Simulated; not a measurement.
# WSe2: a W vacancy

What does a W vacancy do to the electrons of WSe2 (P-6m2 host)? The defect is relaxed in a supercell and its densities are compared with the perfect crystal's.

Method: DFT PBE, scalar-relativistic, plane waves, PAW.

## 1. The system as given

It takes space group P-6m2 (No. 187, hexagonal). The conventional cell has a = 3.318 Å, b = 3.318 Å, c = 16.658 Å, α = 90.00°, β = 90.00°, γ = 120.00°. W (site symmetry -6m2) has 6 Se at 2.54 Å in its first shell of neighbours. Se (site symmetry 3m) is surrounded by 3 W at 2.54 Å.

Coordinates:

```cif
data_structure
_symmetry_space_group_name_H-M 'P-6m2'
_symmetry_Int_Tables_number 187
_cell_length_a 3.3179
_cell_length_b 3.3179
_cell_length_c 16.6581
_cell_angle_alpha 90.000
_cell_angle_beta 90.000
_cell_angle_gamma 120.000
_cell_volume 158.82
loop_
_atom_site_label
_atom_site_type_symbol
_atom_site_symmetry_multiplicity
_atom_site_Wyckoff_symbol
_atom_site_fract_x
_atom_site_fract_y
_atom_site_fract_z
_atom_site_occupancy
W1 W 1 a 0.00000 0.00000 0.00000 1
Se1 Se 2 i 0.66667 0.33333 0.09979 1
```

The runs take a perfect supercell of 48 atoms; the defect goes to fractional position (0.500, 0.000, 0.000).

## 2. The perfect supercell

input.yaml

```yaml
crystal:
  lattice:
    - [-6.635875, 11.493672, 1.0e-06]
    - [6.635876, 11.493672, 2.0e-06]
    - [1.658969, 2.873418, -16.658142]
  atoms:
    - { symbol: W, position: [0.5, 0.0, 0.0] }
    - { symbol: W, position: [0.5, 0.25, 0.0] }
    - { symbol: W, position: [0.75, 0.0, 0.0] }
    - { symbol: W, position: [0.0, 0.0, 0.0] }
    - { symbol: W, position: [0.0, 0.25, 0.0] }
    - { symbol: W, position: [0.0, 0.5, 0.0] }
    - { symbol: W, position: [0.0, 0.75, 0.0] }
    - { symbol: W, position: [0.25, 0.0, 0.0] }
    - { symbol: W, position: [0.25, 0.25, 0.0] }
    - { symbol: W, position: [0.25, 0.5, 0.0] }
    - { symbol: W, position: [0.5, 0.5, 0.0] }
    - { symbol: W, position: [0.5, 0.75, 0.0] }
    - { symbol: W, position: [0.75, 0.25, 0.0] }
    - { symbol: W, position: [0.75, 0.5, 0.0] }
    - { symbol: W, position: [0.75, 0.75, 0.0] }
    - { symbol: W, position: [0.25, 0.75, 0.0] }
    - { symbol: Se, position: [0.833333, 0.10828, 0.900214] }
    - { symbol: Se, position: [0.333333, 0.10828, 0.900214] }
    - { symbol: Se, position: [0.333333, 0.35828, 0.900214] }
    - { symbol: Se, position: [0.333333, 0.60828, 0.900214] }
    - { symbol: Se, position: [0.583333, 0.10828, 0.900214] }
    - { symbol: Se, position: [0.583333, 0.35828, 0.900214] }
    - { symbol: Se, position: [0.833333, 0.35828, 0.900214] }
    - { symbol: Se, position: [0.833333, 0.60828, 0.900214] }
    - { symbol: Se, position: [0.833333, 0.85828, 0.900214] }
    - { symbol: Se, position: [0.083333, 0.10828, 0.900214] }
    - { symbol: Se, position: [0.083333, 0.35828, 0.900214] }
    - { symbol: Se, position: [0.083333, 0.60828, 0.900214] }
    - { symbol: Se, position: [0.083333, 0.85828, 0.900214] }
    - { symbol: Se, position: [0.333333, 0.85828, 0.900214] }
    - { symbol: Se, position: [0.583333, 0.60828, 0.900214] }
    - { symbol: Se, position: [0.583333, 0.85828, 0.900214] }
    - { symbol: Se, position: [0.833333, 0.058387, 0.099786] }
    - { symbol: Se, position: [0.333333, 0.058387, 0.099786] }
    - { symbol: Se, position: [0.333333, 0.308387, 0.099786] }
    - { symbol: Se, position: [0.333333, 0.558387, 0.099786] }
    - { symbol: Se, position: [0.583333, 0.058387, 0.099786] }
    - { symbol: Se, position: [0.583333, 0.308387, 0.099786] }
    - { symbol: Se, position: [0.833333, 0.308387, 0.099786] }
    - { symbol: Se, position: [0.833333, 0.558387, 0.099786] }
    - { symbol: Se, position: [0.833333, 0.808387, 0.099786] }
    - { symbol: Se, position: [0.083333, 0.058387, 0.099786] }
    - { symbol: Se, position: [0.083333, 0.308387, 0.099786] }
    - { symbol: Se, position: [0.083333, 0.558387, 0.099786] }
    - { symbol: Se, position: [0.083333, 0.808387, 0.099786] }
    - { symbol: Se, position: [0.333333, 0.808387, 0.099786] }
    - { symbol: Se, position: [0.583333, 0.558387, 0.099786] }
    - { symbol: Se, position: [0.583333, 0.808387, 0.099786] }
basis:
  ecutwfc: 420
  fft_grid_basis: typed
kpoints:
  mp_grid: { grid: [1, 1, 1] }
hamiltonian:
  xc: pbe
  pseudopotentials: { kind: paw }
scf:
  occupations: { method: gaussian, width: 0.05 }
output:
  forces: true
  stress: false
  eigenvalues: true
  bader: false
  write_density: true
  volumetric_format: npy
```

Run with:

```sh
> dft run input.yaml --threads 8 --pin off --max-ram 16384MiB --backend cpu --events-out ev --progress --plain --runs-dir out
```

Standard output, shortened:

```text
Warning: RAYON_NUM_THREADS=8 ignored (pool sized by the plan → 8); use --threads N
[...]
Pseudopotentials: kind: paw
Pseudopotential: W, paw, valence charge 14, recommended cutoff 420 eV (normal), W.paw
Pseudopotential: Se, paw, valence charge 16, recommended cutoff 420 eV (normal), Se.paw
Functional definition: PBE
[...]
Crystal: 48 atoms, lattice volume = 2541.052 Å³
Basis set: ecut = 420 eV, 49711 PW (Γ), exchange–correlation on 180×180×240 points (8 copies of the dense FFT grid, shifted against one another)
Bands: 442, of which v1, the nominal top of the filled ones, is band 368 counted from 1 (367 counted from 0)
Symmetry: 32 space group operations
[...]
SCF iter   8: F=-341195.282671 eV  HF=-341195.282671 eV  |F-HF|=2.36e-8  |Δ(HF+E_count)|=   1.96e-7  Δρ=6.20e-7  dr2=9.39e-9  ethr=1.36e-11  ⟨swp⟩=12.0  Hψ=2197  notcnv=0
[...]
SCF converged after 8 iterations
Free energy (F): -341195.282671 eV
[...]
E sigma→0 (E₀):  -341195.282671 eV
Fermi energy:    2.563874 eV
[...]
--- Forces (eV/Å), atoms counted from 1 ---
  atom   1  W      0.00006074    -0.00003507    -0.00000000
  atom   2  W      0.00006074    -0.00003507    -0.00000000
  atom   3  W      0.00006074    -0.00003507    -0.00000000
  atom   4  W      0.00006074    -0.00003507    -0.00000000
  atom   5  W      0.00006074    -0.00003507    -0.00000000
  atom   6  W      0.00006074    -0.00003507    -0.00000000
  atom   7  W      0.00006074    -0.00003507    -0.00000000
  atom   8  W      0.00006074    -0.00003507    -0.00000000
[...]
--- Band table (eV) ---
[...]
```

It took 6.8 s on 8 threads of Intel Xeon 6975P-C (Granite Rapids), shared host; peak memory 3.3 GiB.

## 3. Relaxing the defect cell

Atoms within 3.2 Å of the site are nudged at random by about 0.03 Å, and the nearest get small starting moments, so that symmetry and spin can break.

Changes to input.yaml since step 2:

```diff
@@ -6,3 +6,2 @@
   atoms:
-    - { symbol: W, position: [0.5, 0.0, 0.0] }
     - { symbol: W, position: [0.5, 0.25, 0.0] }
@@ -23,6 +22,6 @@
     - { symbol: Se, position: [0.833333, 0.10828, 0.900214] }
-    - { symbol: Se, position: [0.333333, 0.10828, 0.900214] }
+    - { symbol: Se, position: [0.3313794282, 0.1083831437, 0.8987002396], spin: 0.5 }
     - { symbol: Se, position: [0.333333, 0.35828, 0.900214] }
     - { symbol: Se, position: [0.333333, 0.60828, 0.900214] }
-    - { symbol: Se, position: [0.583333, 0.10828, 0.900214] }
+    - { symbol: Se, position: [0.5877938132, 0.1037690641, 0.9015648305], spin: 0.5 }
     - { symbol: Se, position: [0.583333, 0.35828, 0.900214] }
@@ -37,8 +36,8 @@
     - { symbol: Se, position: [0.583333, 0.60828, 0.900214] }
-    - { symbol: Se, position: [0.583333, 0.85828, 0.900214] }
+    - { symbol: Se, position: [0.5827684498, 0.8575769614, 0.9024878749], spin: 0.5 }
     - { symbol: Se, position: [0.833333, 0.058387, 0.099786] }
-    - { symbol: Se, position: [0.333333, 0.058387, 0.099786] }
+    - { symbol: Se, position: [0.327817472, 0.0608402511, 0.1040217963], spin: 0.5 }
     - { symbol: Se, position: [0.333333, 0.308387, 0.099786] }
     - { symbol: Se, position: [0.333333, 0.558387, 0.099786] }
-    - { symbol: Se, position: [0.583333, 0.058387, 0.099786] }
+    - { symbol: Se, position: [0.5833484558, 0.0618609019, 0.0977053261], spin: 0.5 }
     - { symbol: Se, position: [0.583333, 0.308387, 0.099786] }
@@ -53,3 +52,5 @@
     - { symbol: Se, position: [0.583333, 0.558387, 0.099786] }
-    - { symbol: Se, position: [0.583333, 0.808387, 0.099786] }
+    - { symbol: Se, position: [0.5788535874, 0.8077312043, 0.0984995306], spin: 0.5 }
+magnetization:
+  spin_polarized: true
 basis:
@@ -67,5 +68,10 @@
   stress: false
-  eigenvalues: true
+  eigenvalues: false
   bader: false
-  write_density: true
+  write_density: false
   volumetric_format: npy
+  populations: true
+relax:
+  adjacent_minimum: "off"
+  max_steps: 30
+  f_tol: 0.05
```

Run with:

```sh
> dft run input.yaml --threads 8 --pin off --max-ram 16384MiB --backend cpu --events-out ev --progress --plain --runs-dir out
```

Standard output:

```text
settings of this run that can trade accuracy for cost: output.eigenvalues: false. Do not mix this run's numbers with those of runs without the same settings; the input reference describes each key
Warning: RAYON_NUM_THREADS=8 ignored (pool sized by the plan → 8); use --threads N
Engine: dft, x86_64-unknown-linux-gnu
[... 4 set-up lines as earlier in the session ...]
  parameter kappa = 0.804
  parameter beta = 0.06672455060314922
  exchange = pbe_x(kappa = kappa, mu = beta*pi^2/3)
  correlation = pbe_c(beta = beta)
Crystal: 47 atoms, lattice volume = 2541.052 Å³
Basis set: ecut = 420 eV, 49711 PW (Γ), exchange–correlation on 180×180×240 points (8 copies of the dense FFT grid, shifted against one another)
Bands: 435, of which v1, the nominal top of the filled ones, is band 361 counted from 1 (360 counted from 0)
Symmetry: 1 space group operations
Space group: P1 (ITA 1), of the structure as read, at distance tolerance 1.4e-4 Å
Magnetic group: BNS 1.1 (UNI 1), of the structure as read, at distance tolerance 1.4e-4 Å
k-points: 1
Non-local potential: W, projectors of the file, l = 0: 3, l = 1: 2, l = 2: 2, l = 3: 1
Non-local potential: Se, projectors of the file, l = 0: 2, l = 1: 2, l = 2: 3, l = 3: 1
PAW form: soft (Blöchl's): semilocal exchange-correlation on the pseudo side does not see the compensation charge
PAW one-centre angular grid: W, 590 points (default); XC on 64 Gauss nodes
PAW one-centre angular grid: Se, 590 points (default); XC on 64 Gauss nodes
Initial density: superposition of atomic densities (neutral atoms: chi_scale 0, normalization atom)
Starting moments: Σ|m| = 3 μB on 6 of 47 sites
Initial wavefunctions: pseudopotential atomic-orbital guess
Functional: x = pbe(κ = 0.804, μ = 0.2195149727645171), c = pbe(β = 0.06672455060314922)
iter 1 solved again at ethr=2.35e-3 eV; its pass at ethr=3.10e-3 eV (dr2=1.69e1 eV) is discarded
SCF iter   1: F=—  HF=-330806.992077 eV  |F-HF|=—  |Δ(HF+E_count)|=         —  Δρ=1.07e-2 (↑9.96e-3 ↓1.07e-2)  dr2=1.70e1  dr2_m=1.21e-1  M=3.713 μB ∫|m|=3.851 μB  β_m=0.30  ethr=2.35e-3  ⟨swp⟩=2.0  Hψ=4355  notcnv=0
Mixer restart at iter 1: flushing history
preconditioner: auto → Resta (q_TF=auto, 2.212 Å⁻¹)  ε∞=3.0  [insulator: Δε(μ)=0.077 eV  Ē_g=8.765 eV  σ=0.050 eV  W_gap=0.72  n_scr=456 (ndim 8)  ℏωp=12.4 eV  f_vac=0.593  D(μ)=13.22/eV (n_scr^D=38)  ε∞_Penn≈3.0  vacuum switching on, ρ_ref=5.6e-3 e/Å³]
spin=Collinear: Resta preconditioning applied to the charge; magnetization (m = ρ↑ − ρ↓) channel mixes plain (no charge-response kernel on spin).
SCF iter   2: F=—  HF=-330804.645529 eV  |F-HF|=—  |Δ(HF+E_count)|=    2.35e0  Δρ=7.69e-3 (↑7.07e-3 ↓7.69e-3)  dr2=6.44e0  dr2_m=6.18e-2  M=3.542 μB ∫|m|=3.694 μB  β_m=0.54  ethr=2.35e-3  ⟨swp⟩=4.5  Hψ=2026  notcnv=0  defer=6
SCF iter   3: F=—  HF=-330804.742849 eV  |F-HF|=—  |Δ(HF+E_count)|=   9.73e-2  Δρ=2.89e-3 (↑2.89e-3 ↓2.85e-3)  dr2=2.30e0  dr2_m=1.21e-2  M=2.714 μB ∫|m|=2.955 μB  β_m=0.53  ethr=8.91e-4  ⟨swp⟩=3.0  Hψ=1235  notcnv=0  defer=125
SCF iter   4: F=—  HF=-330804.740540 eV  |F-HF|=—  |Δ(HF+E_count)|=   2.31e-3  Δρ=2.05e-3 (↑2.05e-3 ↓1.94e-3)  dr2=1.48e0  dr2_m=4.57e-3  M=2.914 μB ∫|m|=3.134 μB  β_m=0.46  ethr=3.18e-4  ⟨swp⟩=3.0  Hψ=1155  notcnv=0  defer=125
SCF iter   5: F=—  HF=-330804.662831 eV  |F-HF|=—  |Δ(HF+E_count)|=   7.77e-2  Δρ=1.13e-3 (↑1.13e-3 ↓1.10e-3)  dr2=3.18e-1  dr2_m=5.15e-3  M=2.499 μB ∫|m|=2.735 μB  β_m=0.44  ethr=2.06e-4  ⟨swp⟩=2.0  Hψ=957  notcnv=0  defer=125
SCF iter   6: F=—  HF=-330804.652456 eV  |F-HF|=—  |Δ(HF+E_count)|=   1.04e-2  Δρ=7.34e-4 (↑7.34e-4 ↓6.82e-4)  dr2=1.27e-1  dr2_m=3.83e-3  M=2.398 μB ∫|m|=2.628 μB  β_m=0.39  ethr=4.40e-5  ⟨swp⟩=2.0  Hψ=1143  notcnv=0  defer=125
[... 125 lines left out ...]
    - { symbol: Se, position: [0.333306228361261, 0.354220305972087, 0.9026065341832372] }
    - { symbol: Se, position: [0.3327042348623855, 0.6092104570945702, 0.9005258602312411] }
    - { symbol: Se, position: [0.589015784868248, 0.11638907866963985, 0.8915890351686687] }
    - { symbol: Se, position: [0.583690595563225, 0.3602314801905359, 0.8978302783075471] }
    - { symbol: Se, position: [0.836316945197807, 0.3568341792066274, 0.8993497558228793] }
    - { symbol: Se, position: [0.8385782983124382, 0.6010383231994132, 0.8962462680842167] }
    - { symbol: Se, position: [0.832977023303658, 0.8596375828503158, 0.89414917993205] }
    - { symbol: Se, position: [0.08761263003818862, 0.107461502486047, 0.9027342401563948] }
    - { symbol: Se, position: [0.08595850352740009, 0.3545835868870881, 0.9019300264480296] }
    - { symbol: Se, position: [0.084319556345483, 0.6067915716715371, 0.8992662542569981] }
    - { symbol: Se, position: [0.08499022869902612, 0.859152829491859, 0.8993906793588923] }
    - { symbol: Se, position: [0.3344874993640028, 0.8619902577413793, 0.9046458586082322] }
    - { symbol: Se, position: [0.5838323997301567, 0.606866674875402, 0.8983263941897478] }
    - { symbol: Se, position: [0.5892147153087671, 0.8483042076794745, 0.8934958527391094] }
    - { symbol: Se, position: [0.8295540897346094, 0.05841497830180181, 0.09866114989485086] }
    - { symbol: Se, position: [0.31592264491979555, 0.06337124278605195, 0.11574022795675148] }
    - { symbol: Se, position: [0.3349755162025079, 0.3071789042267639, 0.10264236078070013] }
    - { symbol: Se, position: [0.3337030794965698, 0.5577690796542625, 0.10149127420097286] }
    - { symbol: Se, position: [0.5743113910639812, 0.059657461235101836, 0.08859685536567194] }
    - { symbol: Se, position: [0.5850962846028572, 0.3083879330137749, 0.10091980912221812] }
    - { symbol: Se, position: [0.831249427406381, 0.3086209746212094, 0.10111995197999163] }
    - { symbol: Se, position: [0.8307417628482081, 0.5609143010441772, 0.09910470729270976] }
    - { symbol: Se, position: [0.8241010625761833, 0.8148359842637508, 0.09224021564876195] }
    - { symbol: Se, position: [0.0773277256156503, 0.05851348908048211, 0.1045078404844959] }
    - { symbol: Se, position: [0.07889990640270714, 0.3107556438330799, 0.10417190589846492] }
    - { symbol: Se, position: [0.08054611866499073, 0.5610211119018224, 0.10020204536373517] }
    - { symbol: Se, position: [0.0804302124566248, 0.8083824536140936, 0.10048141349798953] }
    - { symbol: Se, position: [0.3356377510490399, 0.805958829595358, 0.10384358954731283] }
    - { symbol: Se, position: [0.5856899288274495, 0.5539937797197142, 0.10154270578192613] }
    - { symbol: Se, position: [0.5781129178443697, 0.8163188288138181, 0.0909574325242413] }
--- Löwdin populations: 47 sites ---
  site symbol       q [e]    m [muB]
     0      W     13.5302     0.0000
     1      W     13.5165     0.0000
     2      W     13.6174    -0.0000
     3      W     13.5997     0.0000
     4      W     13.6183    -0.0000
     5      W     13.6007    -0.0000
     6      W     13.5117     0.0000
     7      W     13.5186     0.0000
     8      W     13.6030    -0.0000
     9      W     13.6173    -0.0000
    10      W     13.5235     0.0000
    11      W     13.6020     0.0000
    12      W     13.6027     0.0000
    13      W     13.5178     0.0000
    14      W     13.6017    -0.0000
    15     Se     16.0648    -0.0000
    16     Se     16.1202    -0.0000
    17     Se     16.0795    -0.0000
    18     Se     16.0973     0.0000
    19     Se     16.2018    -0.0000
    20     Se     16.0748    -0.0000
    21     Se     16.0895    -0.0000
    22     Se     16.0655    -0.0000
    23     Se     16.0963     0.0000
    24     Se     16.0917    -0.0000
    25     Se     16.0852    -0.0000
    26     Se     16.0960     0.0000
    27     Se     16.0977    -0.0000
    28     Se     16.0853    -0.0000
    29     Se     16.0755    -0.0000
    30     Se     16.1980     0.0000
    31     Se     16.0961    -0.0000
    32     Se     16.2686     0.0000
    33     Se     16.0802    -0.0000
    34     Se     16.0950    -0.0000
    35     Se     16.1050    -0.0000
    36     Se     16.0810    -0.0000
    37     Se     16.0898    -0.0000
    38     Se     16.0913    -0.0000
    39     Se     16.0958     0.0000
    40     Se     16.0627     0.0000
    41     Se     16.0643    -0.0000
    42     Se     16.0991     0.0000
    43     Se     16.0986     0.0000
    44     Se     16.0871    -0.0000
    45     Se     16.0791    -0.0000
    46     Se     16.1212    -0.0001
  spilling = 0.004411 (of n_electrons = 722.000000)
settings of this run that can trade accuracy for cost: output.eigenvalues: false. Do not mix this run's numbers with those of runs without the same settings; the input reference describes each key
```

Wall time 5.2 min (8 threads of Intel Xeon 6975P-C (Granite Rapids), shared host); peak memory 5.7 GiB.

```
step  energy from step 1 (eV)  largest force component (eV/Å)
   1                    0.000                           0.573
   2                    0.284                           0.626
   3                   -0.172                           0.261
   4                   -0.203                           0.076
   5                   -0.215                           0.211
   6                   -0.178                           0.437
   7                   -0.239                           0.174
   8                   -0.227                           0.388
   9                   -0.258                           0.071
  10                   -0.261                           0.057
  11                   -0.263                           0.036
```

(Part 1 of 4 ends here.)
